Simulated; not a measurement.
# GeN2H (quartet): one geometry, many settings at a displaced geometry (v2)

What do other methods and options give for GeN2H (quartet) at this geometry, and how long do they take?

Program: an electronic-structure code, Gaussian basis. Level of theory: the settings change from run to run. These are calculated values, not measurements.

36 further runs of the same task are left out: 5 for a known fault of the program, 14 that didn't finish, 17 set aside as unsound or not needed.

### Step 1. The system

The geometry is a PBE0/def2-TZVP stationary point (not a proven minimum) with its atoms shifted at random (size 0.100 Å). No spin-orbit coupling is included. The filled d shell of Ge may be among the frozen orbitals whatever the setting's name suggests; the logs give the count.

4 atoms, charge 0, spin multiplicity 4.

Atoms are counted from 1 here; the program's logs count them from 0.

Bond lengths: Ge1–N2 1.954 Å, N2–N3 1.272 Å, N2–H4 0.955 Å. Angles: Ge1–N2–N3 130.2°, Ge1–N2–H4 112.8°, N3–N2–H4 114.0°.

### Step 2. MP2 on ROHF/cc-pVDZ

Contents of in.yaml:

```yaml
crystal:
  periodic: [false, false, false]
  atoms:
    - {symbol: Ge, position_ang: [0.034926, -0.018992, 0.684884]}
    - {symbol: N, position_ang: [-0.129948, 0.385948, -1.219268]}
    - {symbol: N, position_ang: [-0.053327, -0.381504, -2.230627]}
    - {symbol: H, position_ang: [0.029781, 1.306944, -1.417068]}
basis:
  gaussian: {orbitals: cc-pVDZ, fitting: {mean_field: def2-universal-jkfit}}
magnetization: {spin_polarized: false, initial_magnetization: 3}
correlation: {method: mp2, electrons: valence}
scf: {lower_state_search: off}
output: {forces: true}
```

Launch:

```sh
> dft run in.yaml --threads 1 --pin off --events-out ev --progress --plain --max-ram 2393MiB
```

Log:

```text
Functional definition: HF
  name "HF"
  cite "Fock, Z. Phys. 61, 126 (1930) doi:10.1007/BF01340294"
  parent pbe
  exchange = exact_x
  correlation = 0
these checks for a lower state are left out or cut short: starts, cluster_reference, orbital_swaps, neighbouring_geometries, increment
438 factors; integrals over basis functions are off by at most 1.7e-1 eV
mean field evaluation 1: about -59447.2439 eV, gradient 1.6e1 eV
mean field evaluation 2: about -59447.9972 eV, gradient 1.6e1 eV
mean field evaluation 4: about -59449.1178 eV, gradient 2.3e0 eV
mean field evaluation 8: about -59449.2416 eV, gradient 1.0e-1 eV
mean field -59449.24175707 eV, -2184.7193384291 hartree, gradient 2.3e-6 eV, S^2 3.750000; 0 other end points of the search recorded, 0 dependent functions left out
11 core orbitals not correlated: weight in the atoms' cores, before any rotation towards them, 1.000 or more for the frozen orbitals, at most 0.000 for the correlated occupied ones
reference -59449.24175707 eV, -2184.7193384291 hartree; 14, 11 occupied and 35, 38 virtual orbitals, 438 factors
second order -9.61432831 eV of doubles, -0.23535286 eV of singles
the calculation of the forces begins
Total energy: -59459.09143824 eV, -2185.0813075357 hartree
Atom 0 at     0.034926    -0.018992     0.684884 Å, force    -0.203224     0.069925    -0.555948 eV/Å
Atom 1 at    -0.129948     0.385948    -1.219268 Å, force    -0.090762    -3.271091     2.618533 eV/Å
Atom 2 at    -0.053327    -0.381504    -2.230627 Å, force    -0.143524    -0.872828    -1.116150 eV/Å
Atom 3 at     0.029781     1.306944    -1.417068 Å, force     0.437510     4.073994    -0.946435 eV/Å
Dipole moment:     0.057590     0.367920     0.194801 e Å
Checks for a lower state left out: starts, cluster_reference, orbital_swaps, neighbouring_geometries, increment
```

It took 2.4 s on 1 thread of Arm Neoverse N1, shared host.

### Step 3. BCCD(T)/cc-pVDZ

in.yaml, as its differences from that of step 2:

```diff
@@ -10,4 +10,4 @@
 magnetization: {spin_polarized: false, initial_magnetization: 3}
-correlation: {method: mp2, electrons: valence}
-scf: {lower_state_search: off}
+hamiltonian: {xc: {name: PBE}}
+correlation: {method: bccd_t, electrons: outside_noble_gas, diis_vectors: 1}
 output: {forces: true}
```

The command is unchanged.

Log, shortened:

```text
Functional definition: PBE
  name "PBE"
  cite "Perdew, Burke & Ernzerhof, Phys. Rev. Lett. 77, 3865 (1996) doi:10.1103/PhysRevLett.77.3865"
  parent pbe
[...]
438 factors; integrals over basis functions are off by at most 1.7e-1 eV
[...]
mean field -59498.20861989 eV, -2186.5188374468 hartree, gradient 6.4e-6 eV, S^2 3.750000; 3 other end points of the search recorded, 0 dependent functions left out
[...]
16 core orbitals not correlated: weight in the atoms' cores, before any rotation towards them, 0.997 or more for the frozen orbitals, at most 0.001 for the correlated occupied ones
reference -59447.89075080 eV, -2184.6696898643 hartree; 9, 6 occupied and 35, 38 virtual orbitals, 438 factors
second order -10.63692410 eV of doubles, -0.72648374 eV of singles
cycle   1  -10.95292338 eV  change    2.8e-1 eV  update   1.0e-1
[...]
cycle  48  -11.43945641 eV  change   -2.2e-7 eV  update   1.4e-6
perturbative correction -0.41483401 eV, -0.0152448686 hartree
WARN: these amplitudes may be one of several solutions (largest doubles amplitude 0.07, level shift 0.41 eV)
[...]
Total energy: -59459.74504122 eV, -2185.1053270021 hartree
Atom 0 at     0.034926    -0.018992     0.684884 Å, force    -0.125212    -0.138385     0.648959 eV/Å
Atom 1 at    -0.129948     0.385948    -1.219268 Å, force    -0.069880    -3.897204     0.715498 eV/Å
Atom 2 at    -0.053327    -0.381504    -2.230627 Å, force    -0.241866    -0.204252    -0.369496 eV/Å
Atom 3 at     0.029781     1.306944    -1.417068 Å, force     0.436957     4.239841    -0.994962 eV/Å
Dipole moment:     0.040809     0.363372    -0.077559 e Å
```

It took 36 s on 1 thread of Arm Neoverse N1, shared host.

From the report: correlation -11.8543 eV; largest double amplitude 0.07. The report flags that the cluster equations may have other roots.

### Step 4. MP2 on UHF/cc-pVDZ

Contents of in.yaml:

```yaml
crystal:
  periodic: [false, false, false]
  atoms:
    - {symbol: Ge, position_ang: [0.034926, -0.018992, 0.684884]}
    - {symbol: N, position_ang: [-0.129948, 0.385948, -1.219268]}
    - {symbol: N, position_ang: [-0.053327, -0.381504, -2.230627]}
    - {symbol: H, position_ang: [0.029781, 1.306944, -1.417068]}
basis:
  gaussian: {orbitals: cc-pVDZ}
magnetization: {spin_polarized: true, initial_magnetization: 3}
hamiltonian: {pseudopotentials: {relativity: scalar}}
correlation: {method: mp2, electrons: valence}
```

Launched as before.

Log, shortened:

```text
Functional definition: HF
  name "HF"
  cite "Fock, Z. Phys. 61, 126 (1930) doi:10.1007/BF01340294"
  parent pbe
[...]
645 factors; integrals over basis functions are off by at most 1.2e-3 eV
[...]
mean field -59916.95890044 eV, -2201.9076264179 hartree, gradient 3.0e-6 eV, S^2 3.859361; 6 other end points of the search recorded, 0 dependent functions left out
11 core orbitals not correlated: weight in the atoms' cores, before any rotation towards them, 1.000 or more for the frozen orbitals, at most 0.000 for the correlated occupied ones
reference -59916.95890044 eV, -2201.9076264179 hartree; 14, 11 occupied and 35, 38 virtual orbitals, 645 factors
second order -9.46990718 eV of doubles, -0.00000000 eV of singles
Total energy: -59926.42880763 eV, -2202.2556390879 hartree
Relativity: scalar
```

It took 4.4 s on 1 thread of Arm Neoverse N1, shared host.

From the report: ⟨S²⟩ of the determinant 3.859 (pure quartet: 3.75).

### Step 5. CISD/cc-pVDZ

in.yaml, as its differences from that of step 4:

```diff
@@ -9,4 +9,4 @@
   gaussian: {orbitals: cc-pVDZ}
-magnetization: {spin_polarized: true, initial_magnetization: 3}
-hamiltonian: {pseudopotentials: {relativity: scalar}}
-correlation: {method: mp2, electrons: valence}
+magnetization: {spin_polarized: false, initial_magnetization: 3}
+correlation: {active_space: {ras: {orbitals: [6, 3, 35], electrons: 15, max_holes: 2, max_particles: 2}, fixed_orbitals: true}}
+scf: {lower_state_search: off}
```

Launched as before.

Log:

```text
Functional definition: HF
  name "HF"
  cite "Fock, Z. Phys. 61, 126 (1930) doi:10.1007/BF01340294"
  parent pbe
  exchange = exact_x
  correlation = 0
these checks for a lower state are left out or cut short: stability, starts, cluster_reference, orbital_swaps, neighbouring_geometries, increment
645 factors; integrals over basis functions are off by at most 1.2e-3 eV
mean field evaluation 1: about -59447.1699 eV, gradient 1.6e1 eV
mean field evaluation 2: about -59447.2503 eV, gradient 1.6e1 eV
mean field evaluation 4: about -59448.9364 eV, gradient 3.9e0 eV
mean field evaluation 8: about -59449.2400 eV, gradient 4.4e-1 eV
mean field -59449.24504825 eV, -2184.7194593776 hartree, gradient 6.2e-6 eV, S^2 3.750000; 0 other end points of the search recorded, 0 dependent functions left out
reference -59449.24504825 eV, -2184.7194593776 hartree; 25, 22 occupied and 35, 38 virtual orbitals, 645 factors
state -59458.47516003 eV, -2185.0586597291 hartree
Total energy: -59458.47516003 eV, -2185.0586597291 hartree
Checks for a lower state left out: stability, starts, cluster_reference, orbital_swaps, neighbouring_geometries, increment
```

Run time: 46 s. Hardware: 1 thread of Arm Neoverse N1, shared host.

From the report: 579,664 determinants.

### Step 6. MP2 on ROHF/cc-pVDZ

in.yaml, as its differences from that of step 5:

```diff
@@ -10,3 +10,3 @@
 magnetization: {spin_polarized: false, initial_magnetization: 3}
-correlation: {active_space: {ras: {orbitals: [6, 3, 35], electrons: 15, max_holes: 2, max_particles: 2}, fixed_orbitals: true}}
-scf: {lower_state_search: off}
+correlation: {method: mp2, electrons: outside_noble_gas}
+output: {forces: true}
```

Launched as before.

Log, shortened:

```text
Functional definition: HF
  name "HF"
  cite "Fock, Z. Phys. 61, 126 (1930) doi:10.1007/BF01340294"
  parent pbe
[...]
645 factors; integrals over basis functions are off by at most 1.2e-3 eV
[...]
mean field -59449.24504825 eV, -2184.7194593776 hartree, gradient 6.2e-6 eV, S^2 3.750000; 5 other end points of the search recorded, 0 dependent functions left out
[...]
16 core orbitals not correlated: weight in the atoms' cores, before any rotation towards them, 0.999 or more for the frozen orbitals, at most 0.001 for the correlated occupied ones
reference -59449.24504825 eV, -2184.7194593776 hartree; 9, 6 occupied and 35, 38 virtual orbitals, 645 factors
second order -9.16363651 eV of doubles, -0.23220643 eV of singles
[...]
Total energy: -59458.64089119 eV, -2185.0647502370 hartree
Atom 0 at     0.034926    -0.018992     0.684884 Å, force    -0.194712     0.045951    -0.451755 eV/Å
Atom 1 at    -0.129948     0.385948    -1.219268 Å, force    -0.102543    -3.232113     2.553173 eV/Å
Atom 2 at    -0.053327    -0.381504    -2.230627 Å, force    -0.140847    -0.889583    -1.145114 eV/Å
Atom 3 at     0.029781     1.306944    -1.417068 Å, force     0.438102     4.075744    -0.956304 eV/Å
Dipole moment:     0.057896     0.366919     0.201710 e Å
```

It took 9 s on 1 thread of Arm Neoverse N1, shared host.

### Step 7. CCSD on UHF/def2-SVP

in.yaml, as its differences from that of step 6:

```diff
@@ -8,5 +8,7 @@
 basis:
-  gaussian: {orbitals: cc-pVDZ}
-magnetization: {spin_polarized: false, initial_magnetization: 3}
-correlation: {method: mp2, electrons: outside_noble_gas}
+  gaussian: {orbitals: def2-SVP, fitting: {mean_field: def2-universal-jkfit}}
+magnetization: {spin_polarized: true, initial_magnetization: 3}
+correlation: {method: ccsd, electrons: outside_noble_gas, diis_vectors: 2}
+accuracy: high
+scf: {omitted_lower_state_checks: [cluster_reference]}
 output: {forces: true}
```

The command is unchanged.

Log, shortened:

```text
Functional definition: HF
  name "HF"
  cite "Fock, Z. Phys. 61, 126 (1930) doi:10.1007/BF01340294"
  parent pbe
[...]
438 factors; integrals over basis functions are off by at most 1.5e-1 eV
[...]
mean field -59440.71429640 eV, -2184.4059600293 hartree, gradient 2.8e-8 eV, S^2 3.829371; 4 other end points of the search recorded, 0 dependent functions left out
16 core orbitals not correlated: weight in the atoms' cores, before any rotation towards them, 0.999 or more for the frozen orbitals, at most 0.001 for the correlated occupied ones
reference -59440.71429640 eV, -2184.4059600293 hartree; 9, 6 occupied and 40, 43 virtual orbitals, 438 factors
second order -8.97478354 eV of doubles, -0.00000000 eV of singles
cycle   1  -9.39855449 eV  change   -4.2e-1 eV  update   1.0e-1
[...]
cycle  56  -9.95287310 eV  change   6.7e-10 eV  update  5.1e-10
[...]
Total energy: -59450.66716950 eV, -2184.7717213695 hartree
Atom 0 at     0.034926    -0.018992     0.684884 Å, force    -0.182151    -0.004982    -0.048504 eV/Å
Atom 1 at    -0.129948     0.385948    -1.219268 Å, force     0.032523    -3.872906     1.212297 eV/Å
Atom 2 at    -0.053327    -0.381504    -2.230627 Å, force    -0.246965    -0.119890    -0.221038 eV/Å
Atom 3 at     0.029781     1.306944    -1.417068 Å, force     0.396592     3.997778    -0.942754 eV/Å
Dipole moment:     0.050210     0.365077     0.028121 e Å
Checks for a lower state left out: cluster_reference
```

Wall time 31 s (1 thread of Arm Neoverse N1, shared host).

From the report: ⟨S²⟩ of the determinant 3.829 (pure quartet: 3.75); correlation -9.9529 eV; T1 0.043; largest double amplitude 0.08.

### Step 8. HF/cc-pVDZ

Contents of in.yaml:

```yaml
crystal:
  periodic: [false, false, false]
  atoms:
    - {symbol: Ge, position_ang: [0.034926, -0.018992, 0.684884]}
    - {symbol: N, position_ang: [-0.129948, 0.385948, -1.219268]}
    - {symbol: N, position_ang: [-0.053327, -0.381504, -2.230627]}
    - {symbol: H, position_ang: [0.029781, 1.306944, -1.417068]}
basis:
  gaussian: {orbitals: cc-pVDZ}
magnetization: {spin_polarized: true, initial_magnetization: 3}
hamiltonian: {xc: hf}
output: {forces: true, orbitals: {seedname: orbitals}}
```

Launched as before.

Log, shortened:

```text
Functional definition: HF
  name "HF"
  cite "Fock, Z. Phys. 61, 126 (1930) doi:10.1007/BF01340294"
  parent pbe
[...]
645 factors; integrals over basis functions are off by at most 1.2e-3 eV
[...]
mean field -59449.68638014 eV, -2184.7356780254 hartree, gradient 1.6e-5 eV, S^2 3.853011; 5 other end points of the search recorded, 0 dependent functions left out
[...]
reference -59449.68638014 eV, -2184.7356780254 hartree; 25, 22 occupied and 35, 38 virtual orbitals, 645 factors
Total energy: -59449.68638014 eV, -2184.7356780254 hartree
Atom 0 at     0.034926    -0.018992     0.684884 Å, force    -0.222526     0.112762    -0.965302 eV/Å
Atom 1 at    -0.129948     0.385948    -1.219268 Å, force    -0.027039    -2.357675     3.201736 eV/Å
Atom 2 at    -0.053327    -0.381504    -2.230627 Å, force    -0.080676    -0.950636    -1.310628 eV/Å
Atom 3 at     0.029781     1.306944    -1.417068 Å, force     0.330240     3.195549    -0.925806 eV/Å
Dipole moment:     0.064050     0.330993     0.141957 e Å
```

It took 7 s on 1 thread of Arm Neoverse N1, shared host.

From the report: ⟨S²⟩ of the determinant 3.853 (pure quartet: 3.75).

### Step 9. CCSDT/6-31G

in.yaml, as its differences from that of step 8:

```diff
@@ -8,5 +8,5 @@
 basis:
-  gaussian: {orbitals: cc-pVDZ}
-magnetization: {spin_polarized: true, initial_magnetization: 3}
-hamiltonian: {xc: hf}
-output: {forces: true, orbitals: {seedname: orbitals}}
+  gaussian: {orbitals: 6-31G}
+magnetization: {spin_polarized: false, initial_magnetization: 3}
+hamiltonian: {xc: {name: B3LYP}}
+correlation: {method: ccsdt, electrons: outside_noble_gas}
```

The command is unchanged.

Log, shortened:

```text
Functional definition: B3LYP
  name "B3LYP"
  cite "Stephens, Devlin, Chabalowski & Frisch, J. Phys. Chem. 98, 11623 (1994) doi:10.1021/j100096a001"
  cite "Becke, Phys. Rev. A 38, 3098 (1988) doi:10.1103/PhysRevA.38.3098"
  cite "Lee, Yang & Parr, Phys. Rev. B 37, 785 (1988) doi:10.1103/PhysRevB.37.785"
  cite "Vosko, Wilk & Nusair, Can. J. Phys. 58, 1200 (1980) doi:10.1139/p80-159"
[...]
933 factors; integrals over basis functions are off by at most 1.5e-7 eV
[...]
mean field -59501.42312957 eV, -2186.6369684987 hartree, gradient 2.6e-6 eV, S^2 3.750000; 3 other end points of the search recorded, 0 dependent functions left out
[...]
16 core orbitals not correlated: weight in the atoms' cores, before any rotation towards them, 0.995 or more for the frozen orbitals, at most 0.003 for the correlated occupied ones
reference -59438.82713415 eV, -2184.3366080958 hartree; 9, 6 occupied and 24, 27 virtual orbitals, 933 factors
second order -6.74275663 eV of doubles, -0.56340066 eV of singles
cycle   1  -6.91655373 eV  change    2.2e-1 eV  update   1.1e-1
[...]
cycle  21  -7.60568816 eV  change    1.0e-6 eV  update   1.3e-6
WARN: these amplitudes may be one of several solutions (largest doubles amplitude 0.09, level shift 0.72 eV)
Total energy: -59446.43282230 eV, -2184.6161119803 hartree
```

It took 58 s on 1 thread of Arm Neoverse N1, shared host; peak memory 0.31 GiB.

From the report: correlation -7.6057 eV; T1 0.026; largest double amplitude 0.09. The orbitals are Kohn-Sham ones, so correlation energy and T1 don't compare with those on Hartree-Fock orbitals. The report flags that the cluster equations may have other roots.

### Step 10. NEVPT4(SD)(3,6)/STO-3G

in.yaml, as its differences from that of step 9:

```diff
@@ -8,5 +8,5 @@
 basis:
-  gaussian: {orbitals: 6-31G}
+  gaussian: {orbitals: STO-3G}
 magnetization: {spin_polarized: false, initial_magnetization: 3}
-hamiltonian: {xc: {name: B3LYP}}
-correlation: {method: ccsdt, electrons: outside_noble_gas}
+correlation: {method: fic_nevpt4_sd, electrons: all, active_space: {window: {electrons: 3, orbitals: 6}}}
+accuracy: high
```

Same command.

Log:

```text
Functional definition: HF
  name "HF"
  cite "Fock, Z. Phys. 61, 126 (1930) doi:10.1007/BF01340294"
  parent pbe
  exchange = exact_x
  correlation = 0
428 factors; integrals over basis functions are off by at most 4.7e-9 eV
mean field evaluation 1: about -58765.8046 eV, gradient 1.7e1 eV
mean field evaluation 2: about -58765.9159 eV, gradient 1.7e1 eV
mean field evaluation 4: about -58767.9594 eV, gradient 3.6e0 eV
mean field evaluation 8: about -58768.3445 eV, gradient 2.6e-1 eV
mean field evaluation 16: about -58768.3410 eV, gradient 2.2e-8 eV
mean field -58768.34104782 eV, -2159.6966988949 hartree, gradient 2.1e-8 eV, S^2 3.750000; 4 other end points of the search recorded, 0 dependent functions left out
reference -58768.34104782 eV, -2159.6966988949 hartree; 25, 22 occupied and 4, 7 virtual orbitals, 428 factors
state -58768.34875230 eV, -2159.6969820294 hartree
state -58768.34875230 eV, -2159.6969820294 hartree; corrected -58771.22301296 eV, -2159.8026091604 hartree
Total energy: -58771.22301296 eV, -2159.8026091604 hartree
```

Run time: 2.8 s. Hardware: 1 thread of Arm Neoverse N1, shared host.

From the report: 20 determinants; active occupations 1.00, 1.00, 1.00, 0.00, 0.00, 0.00.

### Step 11. The runs in one table

Where basis and cores are those of an earlier UCCSDT(Q)/cc-pVDZ run (-59460.1373 eV), and the state is the same kind, the miss against it is given. † marks a result that the program doubts.

| level | correlated | functions | energy (eV) | from UCCSDT(Q) (meV) | time |
| --- | --- | --- | --- | --- | --- |
| MP2 on ROHF/cc-pVDZ | valence | 60 | -59459.0914 |  | 2.4 s |
| BCCD(T)/cc-pVDZ (on PBE orbitals) † | outside noble gas | 60 | -59459.7450 | 392.3 | 36 s |
| MP2 on UHF/cc-pVDZ (relativity set) | valence | 60 | -59926.4288 |  | 4.4 s |
| CISD/cc-pVDZ | outside noble gas | 60 | -59458.4752 | 1662.1 | 46 s |
| MP2 on ROHF/cc-pVDZ | outside noble gas | 60 | -59458.6409 | 1496.4 | 9 s |
| CCSD on UHF/def2-SVP | outside noble gas | 65 | -59450.6672 |  | 31 s |
| HF/cc-pVDZ |  | 60 | -59449.6864 | 10450.9 | 7 s |
| CCSDT/6-31G (on B3LYP orbitals) † | outside noble gas | 49 | -59446.4328 |  | 58 s |
| NEVPT4(SD)(3,6)/STO-3G | all | 29 | -58771.2230 |  | 2.8 s |

### Step 12. Summary of results

```
quantity                                    value
    runs                                        9
quickest               MP2 on ROHF/cc-pVDZ, 2.4 s
 slowest  CCSDT/6-31G (on B3LYP orbitals) †, 58 s
```

In words: Total energies in different bases, with other cores or another treatment of relativity can't be set against each other. CCSDT/6-31G (on B3LYP orbitals) † took 24 times as long as MP2 on ROHF/cc-pVDZ; the jobs differ in more than the method. Among the correlated runs with a miss given, it spans +392 to +1662 meV. Hartree-Fock, CASSCF and CASCI lack dynamic correlation by design. Cores frozen from Kohn-Sham orbitals shift the total energy.
